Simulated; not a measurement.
**AlGa (singlet): inputs that go wrong at distance Al1–Ga2 = 5.481 Å**

2 inputs are run for AlGa (singlet) as typed; the log has to tell whether the result can be used and what must change.

The runs use an electronic-structure code, Gaussian basis; the settings change from run to run.

34 further runs of the same task are left out: 5 for a known fault of the program, 1 for a mislabelled method, 21 that didn't finish, 7 set aside as unsound or not needed.

## (1) The geometry

The geometry derives from a PBE0/def2-TZVP stationary point (not a proven minimum). One bond is set to the value named and the two fragments are kept rigid. No spin-orbit coupling is included. The filled d shell of Ga may be among the frozen orbitals whatever the setting's name suggests; the logs give the count.

2 atoms, charge 0, spin multiplicity 1.

Atoms are counted from 1 here; the program's logs count them from 0.

No contacts short enough for the rule that draws bonds.

## (2) Attempt 1

Contents of in.yaml:

```yaml
crystal:
  periodic: [false, false, false]
  atoms:
    - {symbol: Al, position_ang: [0.000000, 0.000000, 0.000000]}
    - {symbol: Ga, position_ang: [0.000000, 0.000000, 5.481000]}
basis:
  gaussian: {orbitals: aug-cc-pVTZ}
magnetization: {spin_polarized: false}
correlation: {method: ccsdtq, electrons: all}
scf: {lower_state_search: off}
output: {forces: true}
```

Run with:

```sh
$ dft run in.yaml --threads 1 --pin off --events-out ev --progress --plain --max-ram 2393MiB
```

Standard output:

```text
Functional definition: HF
  name "HF"
  cite "Fock, Z. Phys. 61, 126 (1930) doi:10.1007/BF01340294"
  parent pbe
  exchange = exact_x
  correlation = 0
these checks for a lower state are left out or cut short: starts, cluster_reference, orbital_swaps, neighbouring_geometries, increment
1169 factors; integrals over basis functions are off by at most 1.8e-7 eV
mean field evaluation 1: about -58914.6940 eV, gradient 2.9e0 eV
mean field evaluation 2: about -58914.7032 eV, gradient 2.9e0 eV
mean field evaluation 4: about -58914.8392 eV, gradient 6.7e-1 eV
mean field evaluation 8: about -58914.8444 eV, gradient 4.8e-3 eV
mean field -58914.84442075 eV, -2165.0805985469 hartree, gradient 6.2e-6 eV, S^2 0.000000; 0 other end points of the search recorded, 0 dependent functions left out; unrestricted orbitals would lower it
reference -58914.84442075 eV, -2165.0805985469 hartree; 22, 22 occupied and 87, 87 virtual orbitals, 1169 factors
Error: the run needs more than the 2.33 GiB of memory given, because the steps of its equations don't fit beside its arrays
refused for memory
```

Run time: 6.5 s. Hardware: 1 thread of Arm Neoverse V2, shared host; peak memory 0.77 GiB.

**Diagnosis.** The run was refused for memory. The method is too large for the memory allowed. Fix: freeze cores, shrink the basis or take a lower level.

## (3) Attempt 2

Contents of in.yaml:

```yaml
crystal:
  periodic: [false, false, false]
  atoms:
    - {symbol: Al, position_ang: [0.000000, 0.000000, 0.000000]}
    - {symbol: Ga, position_ang: [0.000000, 0.000000, 5.481000]}
basis:
  gaussian: {orbitals: cc-pVDZ}
magnetization: {spin_polarized: false}
correlation: {method: fic_mrcisd_q, electrons: outside_noble_gas}
output: {forces: true}
```

Same command.

Standard output:

```text
Error: this correlation method needs an active space: name one as the reference
```

It took 0.03 s on 1 thread of Arm Neoverse V2, shared host.

**Diagnosis.** The run was refused. This method needs an active space and has none. To mend it, add an active_space block.

## (4) How the runs ended

| attempt | level | ended | cause | time |
| --- | --- | --- | --- | --- |
| 1 | CCSDTQ on RHF/aug-cc-pVTZ | out of memory | the method is too large for the memory allowed | 6.5 s |
| 2 | 'fic_mrcisd_q'/cc-pVDZ | refused | this method needs an active space and has none | 0.03 s |

1 out of memory, 1 refused.
